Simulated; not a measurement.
**Ionising neptunium step by step, Np to Np¹⁰⁺**

The task here is to estimate one member of a computed series from the others.

The numbers are computed with a radial shooting solver on a logarithmic mesh, Libxc functionals (Dirac Kohn-Sham, LDA (Slater exchange, Perdew-Wang correlation), spin-unpolarised, spherical densities, point nucleus; open shells are shared between the two j in proportion to 2j + 1), except any that are marked as measured or tabulated.

## Starting point

* element: neptunium (Z = 93)
* charges: 0 to 10
* first configuration: [Rn] 5f4 6d1 7s2
* last configuration: [Hg] 5f1 6p2

Outer shells as boxes (Hund's rule):

Np
```
[Rn] core
5f [↑ ][↑ ][↑ ][↑ ][  ][  ][  ]
6d [↑ ][  ][  ][  ][  ]
7s [↑↓]
```

Np¹⁰⁺
```
[Hg] core
5f [↑ ][  ][  ][  ][  ][  ][  ]
6p [↑ ][↑ ][  ]
```

The first run:

Settings of this run:

```text
Z 93
configuration [Rn] 5f4 6d1 7s2
relativity Dirac
functional lda,pw
spin unpolarised
j_filling average
nucleus point
c 137.035999084
```

Among the steps run: Np, [Rn] 5f4 6d1 7s2; Np⁺, [Rn] 5f4 6d1 7s1; Np²⁺, [Rn] 5f5; Np³⁺, [Rn] 5f4; Np⁴⁺, [Rn] 5f3; Np⁵⁺, [Rn] 5f2; Np⁶⁺, [Rn] 5f1; Np⁷⁺, [Hg] 5f1 6p5; Np⁸⁺, [Hg] 5f1 6p4; Np⁹⁺, [Hg] 5f1 6p3; Np¹⁰⁺, [Hg] 5f1 6p2.

One of the session's tables, all rows but one given; the rest of the session is left out.

```
species  Δ-SCF (eV)  −ε(HOMO) (eV)
     Np       7.047          2.228
    Np⁺      10.501          7.886
   Np²⁺      20.598         14.036
   Np³⁺      34.158         26.668
   Np⁴⁺      49.206         40.986
   Np⁵⁺      65.481         56.636
   Np⁶⁺           ?              ?
   Np⁷⁺      109.91         88.607
   Np⁸⁺      124.30         104.28
   Np⁹⁺      139.01         120.41
```

Estimate the missing values for Np⁶⁺.

**Answer.** Δ-SCF (eV): 95.864; −ε(HOMO) (eV): 73.424. In the column «Δ-SCF (eV)» it lies between Np⁵⁺ (65.481) and Np⁷⁺ (109.91).

To keep in mind: Spin polarisation and multiplet splitting are left out, so open shells lie too high by an amount that depends on their filling.

Cost: 11 timed runs behind this needed 0.26 to 5.6 s of wall time each (median 0.28 s), on one thread (processor not recorded).
